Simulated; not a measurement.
**The first electron to leave Cl⁺**

Aim: remove one electron from each of the outer sub-shells of Cl⁺ ([Ne] 3s2 3p4) in turn, let the ion relax, and find the cheapest removal. The parent's configuration is the lowest that an earlier search found at this level.

Program: a radial shooting solver on a logarithmic mesh, Libxc functionals. Level of theory: scalar-relativistic Kohn-Sham, r2SCAN, spin-polarised, spherical densities, finite nucleus; open shells are filled with parallel spins first. These are calculated values, not measurements, unless marked.

1 further run of the same task is left out (set aside as unsound or not needed).

## 1. Starting point

* element: chlorine (Z = 17)
* charge: +1
* electrons: 16
* configuration: [Ne] 3s2 3p4
* nuclear rms radius: 3.3654 fm

Outer shells as boxes (Hund's rule):

Cl⁺
```
[Ne] core
3s [↑↓]
3p [↑↓][↑ ][↑ ]
```

## 2. The parent, Cl⁺

From an earlier run at this level the parent has E = -461.114151 hartree and these outer levels (eV):

| level | occupation | energy (eV) |
| --- | --- | --- |
| 2s up | 1 | -270.78 |
| 2s down | 1 | -270.51 |
| 2p up | 3 | -207.71 |
| 2p down | 3 | -207.15 |
| 3s up | 1 | -34.265 |
| 3s down | 1 | -31.285 |
| 3p up | 3 | -20.875 |
| 3p down | 1 | -18.098 |

## 3. Remove 3p: [Ne] 3s2 3p3

The run's settings:

```text
Z 17
configuration [Ne] 3s2 3p3
relativity scalar-relativistic
functional r2scan,r2scan
spin polarised
nucleus finite rms 3.3654 fm
c 137.035999084
```

## 4. Remove 3s: [Ne] 3s1 3p4

Input: that of step 3 with these lines changed.

```diff
@@ -1,3 +1,3 @@
 Z 17
-configuration [Ne] 3s2 3p3
+configuration [Ne] 3s1 3p4
 relativity scalar-relativistic
```

## 5. Remove 2p: [He] 2s2 2p5 3s2 3p4

Input: that of step 4 with these lines changed.

```diff
@@ -1,3 +1,3 @@
 Z 17
-configuration [Ne] 3s1 3p4
+configuration [He] 2s2 2p5 3s2 3p4
 relativity scalar-relativistic
```

## 6. Remove 2s: [He] 2s1 2p6 3s2 3p4

The run's settings:

```text
Z 17
configuration [He] 2s1 2p6 3s2 3p4
relativity scalar-relativistic
functional r2scan,r2scan
spin polarised
nucleus finite rms 3.3654 fm
c 137.035999084
```

What does the calculation give? Wanted: for each run, case; final configuration; Δ-SCF; −ε of the level emptied.

**Answer**, as computed:

| case | final configuration | Δ-SCF (eV) | −ε of the level emptied (eV) |
| --- | --- | --- | --- |
| remove 3p | [Ne] 3s2 3p3 | 23.308 | 18.098 |
| remove 3s | [Ne] 3s1 3p4 | 36.851 | 31.285 |
| remove 2p | [He] 2s2 2p5 3s2 3p4 | 225.52 | 207.15 |
| remove 2s | [He] 2s1 2p6 3s2 3p4 | 286.89 | 270.51 |

In words: Removal from 3p costs least (23.308 eV), ahead of 3s (36.851 eV). 3p is also the highest occupied level of the parent. NIST lists 23.814 eV (measured), between the same two configurations. Open shells are spherical and high-spin; term and fine-structure splittings are not resolved.

**Sources of the measured values.**

NIST reports: ionisation energy of Cl⁺ 23.8136 eV.

Timing: 5 timed runs behind this needed 0.16 to 0.17 s of wall time each (median 0.17 s), on one thread (processor not recorded).
